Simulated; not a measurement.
# Te2Mo: a Mo vacancy, part 2 of 4

Aim: put a Mo vacancy into a supercell of Te2Mo (P-3m1 host), relax it, and see where its spin, its levels and any extra charge sit.

DFT PBE, scalar-relativistic, plane waves, PAW. Earlier steps stand in the parts before.

## Step 3: Relaxing the defect cell


input.yaml, as its differences from that of step 2:

```diff
@@ -15,4 +15,4 @@
     - { symbol: Te, position: [0.777778, 0.888889, 0.079371] }
-    - { symbol: Te, position: [0.222222, 0.111111, 0.776361] }
-    - { symbol: Te, position: [0.222222, 0.444444, 0.776361] }
+    - { symbol: Te, position: [0.221387089, 0.1180677258, 0.77442215], spin: 0.5 }
+    - { symbol: Te, position: [0.2235383422, 0.4410584298, 0.7743976234], spin: 0.5 }
     - { symbol: Te, position: [0.222222, 0.777778, 0.776361] }
@@ -21,7 +21,7 @@
     - { symbol: Te, position: [0.555556, 0.777778, 0.776361] }
-    - { symbol: Te, position: [0.888889, 0.111111, 0.776361] }
+    - { symbol: Te, position: [0.8892907698, 0.1149845492, 0.7765838669], spin: 0.5 }
     - { symbol: Te, position: [0.888889, 0.444444, 0.776361] }
     - { symbol: Te, position: [0.888889, 0.777778, 0.776361] }
-    - { symbol: Te, position: [0.222222, 0.111111, 0.920629] }
-    - { symbol: Te, position: [0.222222, 0.444444, 0.920629] }
+    - { symbol: Te, position: [0.2242621373, 0.1081651701, 0.9217970673], spin: 0.5 }
+    - { symbol: Te, position: [0.2190025922, 0.4425179915, 0.9195194455], spin: 0.5 }
     - { symbol: Te, position: [0.222222, 0.777778, 0.920629] }
@@ -30,3 +30,3 @@
     - { symbol: Te, position: [0.555556, 0.777778, 0.920629] }
-    - { symbol: Te, position: [0.888889, 0.111111, 0.920629] }
+    - { symbol: Te, position: [0.8867836463, 0.1067141519, 0.9192665284], spin: 0.5 }
     - { symbol: Te, position: [0.888889, 0.444444, 0.920629] }
@@ -42,3 +42,2 @@
     - { symbol: Te, position: [0.777778, 0.888889, 0.223639] }
-    - { symbol: Mo, position: [0.111111, 0.222222, 0.848459] }
     - { symbol: Mo, position: [0.111111, 0.555556, 0.848459] }
@@ -60,2 +59,4 @@
     - { symbol: Mo, position: [0.888889, 0.777778, 0.151541] }
+magnetization:
+  spin_polarized: true
 basis:
@@ -73,5 +74,10 @@
   stress: false
-  eigenvalues: true
+  eigenvalues: false
   bader: false
-  write_density: true
+  write_density: false
   volumetric_format: npy
+  populations: true
+relax:
+  adjacent_minimum: "off"
+  max_steps: 30
+  f_tol: 0.05
```

Launch:

```console
$ dft run input.yaml --threads 8 --pin off --max-ram 16384MiB --backend cpu --events-out ev --progress --plain --runs-dir out
```

Standard output:

```text
settings of this run that can trade accuracy for cost: output.eigenvalues: false. Do not mix this run's numbers with those of runs without the same settings; the input reference describes each key
Warning: RAYON_NUM_THREADS=8 ignored (pool sized by the plan → 8); use --threads N
Engine: dft, x86_64-unknown-linux-gnu
Pseudopotentials: kind: paw
Pseudopotential: Te, paw, valence charge 16, recommended cutoff 420 eV (normal), Te.paw
Pseudopotential: Mo, paw, valence charge 14, recommended cutoff 420 eV (normal), Mo.paw
Functional definition: PBE
  parameter kappa = 0.804
  parameter beta = 0.06672455060314922
  exchange = pbe_x(kappa = kappa, mu = beta*pi^2/3)
  correlation = pbe_c(beta = beta)
Crystal: 53 atoms, lattice volume = 2451.419 Å³
Basis set: ecut = 420 eV, 47837 PW (Γ), exchange–correlation on 144×144×360 points (8 copies of the dense FFT grid, shifted against one another)
Bands: 491, of which v1, the nominal top of the filled ones, is band 407 counted from 1 (406 counted from 0)
Symmetry: 1 space group operations
Space group: P1 (ITA 1), of the structure as read, at distance tolerance 1.3e-4 Å
Magnetic group: BNS 1.1 (UNI 1), of the structure as read, at distance tolerance 1.3e-4 Å
k-points: 5 of 9 (time reversal used)
Non-local potential: Te, projectors of the file, l = 0: 2, l = 1: 2, l = 2: 2, l = 3: 2
Non-local potential: Mo, projectors of the file, l = 0: 3, l = 1: 2, l = 2: 2, l = 3: 1
PAW form: soft (Blöchl's): semilocal exchange-correlation on the pseudo side does not see the compensation charge
PAW one-centre angular grid: Te, 590 points (default); XC on 64 Gauss nodes
PAW one-centre angular grid: Mo, 590 points (default); XC on 64 Gauss nodes
Starting moments: Σ|m| = 3 μB on 6 of 53 sites
Initial wavefunctions: pseudopotential atomic-orbital guess
Functional: x = pbe(κ = 0.804, μ = 0.2195149727645171), c = pbe(β = 0.06672455060314922)
SCF iter   1: F=—  HF=-335551.452470 eV  |F-HF|=—  |Δ(HF+E_count)|=         —  Δρ=1.84e-2 (↑1.78e-2 ↓1.84e-2)  dr2=4.33e1  dr2_m=5.08e-2  M=2.032 μB ∫|m|=2.109 μB  β_m=0.30  ethr=3.10e-3  ⟨swp⟩=7.4  Hψ=15694  notcnv=0  defer=205
Mixer restart at iter 1: flushing history
preconditioner: auto → LDOS  [metal: Δε(μ)=0.009 eV  Ē_g=7.423 eV  σ=0.050 eV  W_gap=0.10  n_scr=472 (ndim 8)  ℏωp=13.4 eV  f_vac=0.410  D(μ)=30.91/eV (n_scr^D=148)]
spin=Collinear: LDOS preconditioning applied to the charge; magnetization (m = ρ↑ − ρ↓) channel mixes plain (no charge-response kernel on spin).
SCF iter   2: F=—  HF=-335543.789111 eV  |F-HF|=—  |Δ(HF+E_count)|=    7.66e0  Δρ=9.83e-3 (↑9.14e-3 ↓9.83e-3)  dr2=1.61e1  dr2_m=3.41e-2  M=1.981 μB ∫|m|=2.035 μB  β_m=0.33  ethr=3.10e-3  ⟨swp⟩=3.0  Hψ=7244  notcnv=0  defer=747
SCF iter   3: F=—  HF=-335542.897089 eV  |F-HF|=—  |Δ(HF+E_count)|=   8.92e-1  Δρ=8.42e-3 (↑7.91e-3 ↓8.42e-3)  dr2=1.47e1  dr2_m=2.40e-2  M=1.888 μB ∫|m|=1.934 μB  β_m=0.30  ethr=1.98e-3  ⟨swp⟩=3.0  Hψ=6285  notcnv=0  defer=747
SCF iter   4: F=—  HF=-335541.488349 eV  |F-HF|=—  |Δ(HF+E_count)|=    1.41e0  Δρ=4.59e-3 (↑4.07e-3 ↓4.59e-3)  dr2=3.94e0  dr2_m=1.70e-2  M=1.809 μB ∫|m|=1.851 μB  β_m=0.28  ethr=1.80e-3  ⟨swp⟩=2.9  Hψ=5986  notcnv=0  defer=722
SCF iter   5: F=—  HF=-335541.246645 eV  |F-HF|=—  |Δ(HF+E_count)|=   2.42e-1  Δρ=3.26e-3 (↑2.80e-3 ↓3.26e-3)  dr2=1.32e0  dr2_m=1.33e-2  M=1.766 μB ∫|m|=1.807 μB  β_m=0.30  ethr=4.84e-4  ⟨swp⟩=3.8  Hψ=5659  notcnv=0  defer=722
SCF iter   6: F=—  HF=-335541.296335 eV  |F-HF|=—  |Δ(HF+E_count)|=   4.97e-2  Δρ=2.44e-3 (↑2.11e-3 ↓2.44e-3)  dr2=1.60e0  dr2_m=9.30e-3  M=1.736 μB ∫|m|=1.784 μB  β_m=0.22  ethr=1.62e-4  ⟨swp⟩=3.4  Hψ=6392  notcnv=0  defer=722
SCF iter   7: F=—  HF=-335541.212112 eV  |F-HF|=—  |Δ(HF+E_count)|=         —  Δρ=1.34e-3 (↑1.09e-3 ↓1.34e-3)  dr2=1.01e-1  dr2_m=9.39e-3  M=1.574 μB ∫|m|=1.632 μB  β_m=0.22  ethr=1.62e-4  ⟨swp⟩=3.2  Hψ=5587  notcnv=0  defer=716
SCF iter   8: F=—  HF=-335541.221819 eV  |F-HF|=—  |Δ(HF+E_count)|=   9.71e-3  Δρ=1.08e-3 (↑8.15e-4 ↓1.08e-3)  dr2=6.89e-2  dr2_m=6.95e-3  M=1.615 μB ∫|m|=1.683 μB  β_m=0.32  ethr=1.24e-5  ⟨swp⟩=2.7  Hψ=6615  notcnv=0  defer=698
SCF iter   9: F=—  HF=-335541.243511 eV  |F-HF|=—  |Δ(HF+E_count)|=   2.17e-2  Δρ=1.05e-3 (↑8.54e-4 ↓1.05e-3)  dr2=2.14e-1  dr2_m=4.81e-3  M=1.669 μB ∫|m|=1.752 μB  β_m=0.11  ethr=8.47e-6  ⟨swp⟩=2.0  Hψ=6213  notcnv=0  defer=698  recentre
SCF iter  10: F=—  HF=-335541.230407 eV  |F-HF|=—  |Δ(HF+E_count)|=   1.31e-2  Δρ=7.98e-4 (↑5.13e-4 ↓7.98e-4)  dr2=2.17e-2  dr2_m=4.77e-3  M=1.674 μB ∫|m|=1.758 μB  β_m=0.36  ethr=8.47e-6  ⟨swp⟩=2.0  Hψ=5839  notcnv=0  defer=697
SCF iter  11: F=—  HF=-335541.244334 eV  |F-HF|=—  |Δ(HF+E_count)|=   1.39e-2  Δρ=3.90e-4 (↑2.83e-4 ↓3.90e-4)  dr2=7.97e-3  dr2_m=1.87e-3  M=1.797 μB ∫|m|=1.934 μB  β_m=0.40  ethr=2.66e-6  ⟨swp⟩=2.0  Hψ=7805  notcnv=0  defer=698
SCF iter  12: F=—  HF=-335541.250456 eV  |F-HF|=—  |Δ(HF+E_count)|=   6.12e-3  Δρ=4.91e-4 (↑4.57e-4 ↓4.91e-4)  dr2=6.30e-2  dr2_m=1.23e-3  M=1.849 μB ∫|m|=2.010 μB  β_m=0.27  ethr=9.79e-7  ⟨swp⟩=2.2  Hψ=8916  notcnv=0  defer=698  recentre
SCF iter  13: F=—  HF=-335541.247136 eV  |F-HF|=—  |Δ(HF+E_count)|=   3.32e-3  Δρ=2.21e-4 (↑2.16e-4 ↓2.21e-4)  dr2=2.62e-3  dr2_m=8.59e-4  M=1.877 μB ∫|m|=2.057 μB  β_m=0.27  ethr=9.79e-7  ⟨swp⟩=2.2  Hψ=6280  notcnv=0  defer=698
SCF iter  14: F=—  HF=-335541.248028 eV  |F-HF|=—  |Δ(HF+E_count)|=   8.92e-4  Δρ=1.90e-4 (↑1.90e-4 ↓1.77e-4)  dr2=3.19e-3  dr2_m=5.19e-4  M=1.908 μB ∫|m|=2.110 μB  β_m=0.27  ethr=3.22e-7  ⟨swp⟩=2.3  Hψ=6816  notcnv=0  defer=698
SCF iter  15: F=—  HF=-335541.248381 eV  |F-HF|=—  |Δ(HF+E_count)|=   3.54e-4  Δρ=1.54e-4 (↑1.54e-4 ↓1.37e-4)  dr2=1.81e-3  dr2_m=3.10e-4  M=1.929 μB ∫|m|=2.148 μB  β_m=0.27  ethr=3.22e-7  ⟨swp⟩=2.0  Hψ=5694  notcnv=0  defer=698
SCF iter  16: F=—  HF=-335541.248694 eV  |F-HF|=—  |Δ(HF+E_count)|=   3.13e-4  Δρ=1.15e-4 (↑1.15e-4 ↓1.01e-4)  dr2=6.45e-4  dr2_m=1.50e-4  M=1.947 μB ∫|m|=2.186 μB  β_m=0.32  ethr=2.22e-7  ⟨swp⟩=2.0  Hψ=6024  notcnv=0  defer=698
SCF iter  17: F=—  HF=-335541.248999 eV  |F-HF|=—  |Δ(HF+E_count)|=   3.05e-4  Δρ=7.90e-5 (↑7.90e-5 ↓7.33e-5)  dr2=7.87e-4  dr2_m=5.22e-5  M=1.963 μB ∫|m|=2.221 μB  β_m=0.30  ethr=7.93e-8  ⟨swp⟩=2.0  Hψ=6808  notcnv=0  defer=698
SCF iter  18: F=—  HF=-335541.249088 eV  |F-HF|=—  |Δ(HF+E_count)|=   8.85e-5  Δρ=6.82e-5 (↑6.82e-5 ↓6.57e-5)  dr2=9.66e-4  dr2_m=3.09e-5  M=1.968 μB ∫|m|=2.233 μB  β_m=0.24  ethr=7.93e-8  ⟨swp⟩=2.0  Hψ=6015  notcnv=0  defer=698
SCF iter  19: F=—  HF=-335541.249092 eV  |F-HF|=—  |Δ(HF+E_count)|=   4.57e-6  Δρ=3.25e-5 (↑3.25e-5 ↓3.25e-5)  dr2=3.19e-5  dr2_m=1.43e-5  M=1.972 μB ∫|m|=2.245 μB  β_m=0.42  ethr=7.93e-8  ⟨swp⟩=2.0  Hψ=5386  notcnv=0  defer=698
SCF iter  20: F=—  HF=-335541.249124 eV  |F-HF|=—  |Δ(HF+E_count)|=   3.23e-5  Δρ=2.28e-5 (↑2.13e-5 ↓2.28e-5)  dr2=6.43e-5  dr2_m=5.63e-6  M=1.975 μB ∫|m|=2.254 μB  β_m=0.42  ethr=3.92e-9  ⟨swp⟩=3.0  Hψ=9126  notcnv=0  defer=698
SCF iter  21: F=—  HF=-335541.249131 eV  |F-HF|=—  |Δ(HF+E_count)|=   6.58e-6  Δρ=2.36e-5 (↑2.36e-5 ↓2.24e-5)  dr2=9.99e-5  dr2_m=4.52e-6  M=1.976 μB ∫|m|=2.257 μB  β_m=0.35  ethr=3.92e-9  ⟨swp⟩=2.0  Hψ=6258  notcnv=0  defer=698
SCF iter  22: F=—  HF=-335541.249134 eV  |F-HF|=—  |Δ(HF+E_count)|=   2.80e-6  Δρ=1.06e-5 (↑1.06e-5 ↓8.74e-6)  dr2=2.28e-6  dr2_m=1.68e-6  M=1.976 μB ∫|m|=2.261 μB  β_m=0.46  ethr=3.92e-9  ⟨swp⟩=2.0  Hψ=11399  notcnv=0
SCF iter  23: F=—  HF=-335541.249138 eV  |F-HF|=—  |Δ(HF+E_count)|=   3.72e-6  Δρ=8.07e-6 (↑7.07e-6 ↓8.07e-6)  dr2=6.77e-6  dr2_m=8.62e-7  M=1.976 μB ∫|m|=2.262 μB  β_m=0.46  ethr=2.80e-10  ⟨swp⟩=2.4  Hψ=9080  notcnv=0
SCF iter  24: F=-335541.249136 eV  HF=-335541.249139 eV  |F-HF|=3.12e-6  |Δ(HF+E_count)|=   1.24e-6  Δρ=5.61e-6 (↑4.55e-6 ↓5.61e-6)  dr2=3.98e-6  dr2_m=3.49e-7  M=1.976 μB ∫|m|=2.263 μB  ethr=2.80e-10  ⟨swp⟩=3.0  Hψ=9128  notcnv=0
SCF 1 converged in 24 iterations: F = -335541.249136 eV  dr2 = 3.98e-6
relax step   1: F+E_penalty+E_count = -335541.24913565 eV  Δ(F+E_penalty+E_count) = +0.000e0 eV  max|allowed force component| = 5.394e-1 eV/Å  Δτ_max = 0.0000 Å  (24 SCF iters, dr2 threshold 6.25e-5 eV, accepted)
[... 29 lines left out ...]
relax step   2: F+E_penalty+E_count = -335541.15095092 eV  Δ(F+E_penalty+E_count) = +9.818e-2 eV  max|allowed force component| = 6.288e-1 eV/Å  Δτ_max = 0.1946 Å  (86 SCF iters, dr2 threshold 1.82e-5 eV, rejected (line search))
[... 54 lines left out ...]
relax step   3: F+E_penalty+E_count = -335541.48281440 eV  Δ(F+E_penalty+E_count) = -2.337e-1 eV  max|allowed force component| = 2.131e-1 eV/Å  Δτ_max = 0.0948 Å  (44 SCF iters, accepted)
[... 55 lines left out ...]
relax step   4: F+E_penalty+E_count = -335541.55746433 eV  Δ(F+E_penalty+E_count) = -7.465e-2 eV  max|allowed force component| = 2.532e-1 eV/Å  Δτ_max = 0.0677 Å  (40 SCF iters, dr2 threshold 2.84e-6 eV, accepted)
[... 34 lines left out ...]
relax step   5: F+E_penalty+E_count = -335541.67907241 eV  Δ(F+E_penalty+E_count) = -1.216e-1 eV  max|allowed force component| = 3.368e-1 eV/Å  Δτ_max = 0.1463 Å  (25 SCF iters, dr2 threshold 1.00e-5 eV, accepted)
SCF iter   1: F=—  HF=-335541.715054 eV  |F-HF|=—  |Δ(HF+E_count)|=         —  Δρ=1.20e-3 (↑1.04e-3 ↓1.20e-3)  dr2=6.35e-2  dr2_m=1.66e-2  M=1.676 μB ∫|m|=1.988 μB  β_m=0.65  ethr=8.96e-5  ⟨swp⟩=5.1  Hψ=10138  notcnv=0  defer=772
preconditioner: auto → Resta (q_TF=auto, 2.270 Å⁻¹)  ε∞=4.6  [insulator: Δε(μ)=0.097 eV  Ē_g=7.032 eV  σ=0.050 eV  W_gap=0.70  n_scr=472 (ndim 8)  ℏωp=13.4 eV  f_vac=0.419  D(μ)=9.64/eV (n_scr^D=24)  ε∞_Penn≈4.6  vacuum switching on, ρ_ref=3.6e-3 e/Å³]
spin=Collinear: Resta preconditioning applied to the charge; magnetization (m = ρ↑ − ρ↓) channel mixes plain (no charge-response kernel on spin).
SCF iter   2: F=—  HF=-335541.731258 eV  |F-HF|=—  |Δ(HF+E_count)|=   1.62e-2  Δρ=9.59e-4 (↑9.59e-4 ↓7.88e-4)  dr2=2.00e-1  dr2_m=3.10e-3  M=1.655 μB ∫|m|=1.972 μB  β_m=0.30  ethr=7.80e-6  ⟨swp⟩=2.0  Hψ=8114  notcnv=0  defer=772
SCF iter   3: F=—  HF=-335541.720541 eV  |F-HF|=—  |Δ(HF+E_count)|=   1.07e-2  Δρ=6.46e-4 (↑5.34e-4 ↓6.46e-4)  dr2=3.52e-2  dr2_m=3.86e-3  M=1.663 μB ∫|m|=1.980 μB  β_m=0.15  ethr=7.80e-6  ⟨swp⟩=2.0  Hψ=7032  notcnv=0  defer=772
SCF iter   4: F=—  HF=-335541.719939 eV  |F-HF|=—  |Δ(HF+E_count)|=   6.02e-4  Δρ=4.20e-4 (↑3.66e-4 ↓4.20e-4)  dr2=6.59e-3  dr2_m=2.04e-3  M=1.667 μB ∫|m|=1.984 μB  β_m=0.27  ethr=4.33e-6  ⟨swp⟩=1.0  Hψ=4910  notcnv=0  defer=772
SCF iter   5: F=—  HF=-335541.720954 eV  |F-HF|=—  |Δ(HF+E_count)|=   1.01e-3  Δρ=1.40e-4 (↑1.11e-4 ↓1.40e-4)  dr2=1.03e-3  dr2_m=1.90e-4  M=1.664 μB ∫|m|=1.987 μB  β_m=0.31  ethr=8.10e-7  ⟨swp⟩=2.0  Hψ=7596  notcnv=0  defer=772
SCF iter   6: F=—  HF=-335541.721184 eV  |F-HF|=—  |Δ(HF+E_count)|=   2.30e-4  Δρ=7.25e-5 (↑7.25e-5 ↓6.65e-5)  dr2=2.00e-4  dr2_m=7.83e-5  M=1.666 μB ∫|m|=1.991 μB  β_m=0.39  ethr=1.27e-7  ⟨swp⟩=2.0  Hψ=6158  notcnv=0  defer=772
SCF iter   7: F=—  HF=-335541.721317 eV  |F-HF|=—  |Δ(HF+E_count)|=   1.34e-4  Δρ=5.33e-5 (↑5.33e-5 ↓4.54e-5)  dr2=1.48e-4  dr2_m=4.42e-5  M=1.670 μB ∫|m|=1.998 μB  β_m=0.49  ethr=2.45e-8  ⟨swp⟩=2.0  Hψ=8933  notcnv=0  defer=772
SCF iter   8: F=—  HF=-335541.721365 eV  |F-HF|=—  |Δ(HF+E_count)|=   4.76e-5  Δρ=4.03e-5 (↑4.03e-5 ↓3.92e-5)  dr2=1.70e-4  dr2_m=2.46e-5  M=1.671 μB ∫|m|=1.999 μB  β_m=0.51  ethr=1.82e-8  ⟨swp⟩=2.0  Hψ=6794  notcnv=0  defer=772
iter 9 did not close the SCF: its close was put off for a magnetic moment that had not settled (scf_convergence_deferred on its scf_iter line)
SCF iter   9: F=-335541.721357 eV  HF=-335541.721392 eV  |F-HF|=3.46e-5  |Δ(HF+E_count)|=   2.68e-5  Δρ=2.72e-5 (↑2.72e-5 ↓2.15e-5)  dr2=4.75e-5  dr2_m=1.16e-5  M=1.671 μB ∫|m|=2.001 μB  β_m=0.54  ethr=1.23e-8  ⟨swp⟩=2.0  Hψ=15353  notcnv=0
iter 10 did not close the SCF: its close was put off for a magnetic moment that had not settled (scf_convergence_deferred on its scf_iter line)
SCF iter  10: F=-335541.721371 eV  HF=-335541.721403 eV  |F-HF|=3.21e-5  |Δ(HF+E_count)|=   1.12e-5  Δρ=2.07e-5 (↑2.07e-5 ↓1.87e-5)  dr2=4.00e-5  dr2_m=6.68e-6  M=1.672 μB ∫|m|=2.002 μB  β_m=0.56  ethr=5.84e-9  ⟨swp⟩=1.2  Hψ=11205  notcnv=0
Step cancelled. What follows is not a result of the run: it is the report of the last solve that finished, which converged after 25 SCF iterations.
Magnetization: 1.5416 μB (407.7708 up, 406.2292 down)
Absolute magnetization: 1.8824 μB (∫|ρ↑−ρ↓|, with the PAW one-centre terms)
Spin contamination: 0.0202 ħ² per cell (⟨S²⟩ above its minimum at these occupations)
Per-site moments (μB) at R_I (Å): [(1.0275230772732774e-5, 1.1294042675150926), (0.0002745613821223757, 1.1297736424942062), (0.0002247491062640886, 1.1297804013856931), (0.0002317313500260093, 1.129716336976688), (0.00027259551906837724, 1.1296610346515543), (0.0003026441193478415, 1.1293511599755164), (0.00027628499212284277, 1.1297152527402312), (-3.319610238219078e-5, 1.1296100283101032), (0.000301932974717987, 1.1297741293295378), (-0.007119091096528899, 1.1164206053503603), (-0.0033685656026837436, 1.1247341662198553), (0.0022723752912054487, 1.1229769602701087), (0.006582268034935396, 1.1233612777444972), (0.010809780415008706, 1.129581454197073), (0.0056370480667555555, 1.122585894968248), (-0.003156546761328568, 1.1278758228710517), (0.004843822047590232, 1.1306565228337384), (0.0023040768864111953, 1.1305110618337395), (-0.0071656745067359175, 1.1339835483486682), (-0.0017328243946012883, 1.1368457487973123), (0.001715931053197548, 1.1233815123891735), (0.006766928926077014, 1.123831129697827), (0.010759731708928742, 1.128532729945187), (0.005347361091563587, 1.1218193200205817), (-0.004203676562894456, 1.133790586429174), (0.005237188180398934, 1.1306066138252784), (0.0026193185313609507, 1.1323265134233549), (3.382369833935375e-5, 1.1293223530956737), (2.216008853511523e-5, 1.1291245225376703), (1.5445772292187678e-5, 1.1291273971216385), (2.604309627327708e-5, 1.1291475885344449), (2.6634678577991703e-5, 1.1291902085331378), (1.808396321001618e-5, 1.1293445848391719), (1.8587279704988934e-5, 1.1291766674628076), (-7.679613351853823e-5, 1.1291471996201683), (1.634304270913767e-5, 1.129169027023855), (0.2000303297298954, 1.1246534177521414), (0.24723570204583492, 1.1164206053503603), (0.11763179477213376, 1.1251414334893748), (0.07077642248695971, 1.126061391301718), (-0.05459362401654598, 1.1404425463045529), (0.1938337810738078, 1.1233612777444972), (0.12148105860838505, 1.128532729945187), (0.19509349756640648, 1.1218193200205817), (0.0012932312138615087, 1.129245242651365), (0.0013451638873827536, 1.129251717773701), (0.0004627784034292279, 1.1292091783407106), (0.000399163515683898, 1.1291795348855835), (0.0007375629349878815, 1.1291471996201683), (0.00023932304634030152, 1.1291778344226717), (0.0011276275191205696, 1.1292296396942365), (0.000825321015252518, 1.1291245225376703), (0.000857439566646907, 1.1291273971216385)]
Free energy (F): -335541.679072 eV
Harris-Foulkes:  -335541.679072 eV  (|F-HF|=3.07e-8)
Internal energy: -335541.668986 eV  (E = F + TS)
E sigma→0 (E₀):  -335541.674029 eV
Entropy (-TS):   -0.010087 eV (-0.190 meV/atom)
Fermi energy:    4.887703 eV
--- Per-component energies (eV) ---
  E_band       = -16510.786855
  E_kinetic    = 14001.812923
  E_local      = -534569.243312  (includes V_loc(G=0)·N_el)
  E_nonlocal   = -8720.690713
  E_hartree    = 268279.546206
  E_xc         = -7588.506931
  E_vxc        = -7635.554181  (∫ρ·V_xc dr)
  E_paw        = -222281.140521  (= ΣΔE_a)
  E_vpaw       = -16146.298791  (= ΣTr[D̂ρ^β])
  E_aug_tail   = -0.005896  (compensation charges beyond the density's cutoff)
  E_ewald      = 155336.559259
  E_smearing   = -0.010087  (= −TS)
  E_closure    = -0.000000  (closes the sum)
  Σ components = -335541.679072   (vs F -335541.679072, Δ=0.00e0)
--- Forces (eV/Å), atoms counted from 1 ---
  atom   1  Te     0.00008487     0.00131925     0.02591100
  atom   2  Te     0.00358171     0.00231311     0.03572035
  atom   3  Te     0.00068586    -0.00146869     0.03628201
  atom   4  Te     0.00168958     0.00045054     0.03771576
  atom   5  Te    -0.00223413    -0.00037727     0.03459328
  atom   6  Te    -0.00101169    -0.00075371     0.04155163
  atom   7  Te    -0.00124075    -0.00140516     0.03343146
  atom   8  Te    -0.00184391    -0.00078348     0.02859234
  atom   9  Te     0.00020016     0.00039883     0.03465130
  atom  10  Te    -0.07027242     0.08088512    -0.18171497
  atom  11  Te     0.02788173     0.00862584     0.01697831
  atom  12  Te    -0.23308291    -0.12756332     0.09508091
  atom  13  Te     0.04146657     0.25191361     0.06888670
  atom  14  Te     0.09481167     0.06411317     0.02590716
  atom  15  Te     0.25872645    -0.11020551     0.12438019
  atom  16  Te    -0.01851523     0.08077984     0.14963788
  atom  17  Te    -0.03627065     0.02271089    -0.01677284
  atom  18  Te     0.00680505    -0.05319462    -0.03351484
  atom  19  Te     0.03735835    -0.13120597    -0.05872922
  atom  20  Te    -0.12542117     0.11590781    -0.15045920
  atom  21  Te    -0.21741969    -0.10751941    -0.11310857
  atom  22  Te     0.03417750     0.22963734    -0.08647746
  atom  23  Te     0.12427339     0.09006582    -0.02391542
  atom  24  Te     0.24005136    -0.06928576    -0.11601894
  atom  25  Te    -0.02552882    -0.05528796    -0.24278056
  atom  26  Te    -0.06144220     0.03129118     0.02275870
  atom  27  Te     0.00465369    -0.07250219     0.01608640
  atom  28  Te     0.00194172     0.00098072    -0.02785592
  atom  29  Te     0.00718844     0.00396563    -0.02942605
  atom  30  Te     0.00636865     0.00425044    -0.03014385
  atom  31  Te     0.00115476    -0.00572286    -0.02978802
  atom  32  Te    -0.00671276     0.00478718    -0.02824040
  atom  33  Te     0.00201090    -0.00160036    -0.02605016
  atom  34  Te    -0.00263974    -0.00632379    -0.03114828
  atom  35  Te    -0.00042585    -0.00303197    -0.03778147
  atom  36  Te    -0.00841160     0.00246156    -0.03013982
  atom  37  Mo     0.12535893     0.22393032     0.12719715
  atom  38  Mo     0.21863929    -0.10961633     0.16949712
  atom  39  Mo    -0.04415167    -0.22312602     0.09249198
  atom  40  Mo    -0.23111204     0.05630108     0.03153170
  atom  41  Mo    -0.04505837     0.03903772    -0.03276289
  atom  42  Mo     0.10458591    -0.33675606     0.02773749
  atom  43  Mo    -0.07316747    -0.07627242    -0.01133275
  atom  44  Mo    -0.13768111     0.17697066     0.07587525
  atom  45  Mo    -0.00421614     0.00143924     0.00350843
  atom  46  Mo    -0.00133543    -0.00706594     0.00300683
  atom  47  Mo    -0.00436587     0.00118770    -0.00390989
  atom  48  Mo    -0.00251164    -0.00029742    -0.00517186
  atom  49  Mo    -0.00830855    -0.00045597    -0.00328313
  atom  50  Mo     0.00446155    -0.00125908    -0.00564247
  atom  51  Mo     0.00723429     0.00374074     0.00336197
  atom  52  Mo     0.00911755    -0.00127253    -0.00454674
  atom  53  Mo    -0.00008835     0.00488299    -0.00157019
  max |Σ_I F_I| component: 8.74e-5 eV/Å
End of that report.
Error: SIGTERM received: cancelled by the caller after 10 completed SCF iterations
```

It took 44 min on 8 threads of AMD EPYC 9R45 (Zen 5), shared host.

```
step  energy from step 1 (eV)  largest force component (eV/Å)
   1                    0.000                           0.539
   2                    0.098                           0.629
   3                   -0.234                           0.213
   4                   -0.308                           0.253
   5                   -0.430                           0.337
```

The walk ended before the forces met the tolerance; the lowest geometry on it is used below, as a partly relaxed defect.

[end of part 2 of 4]
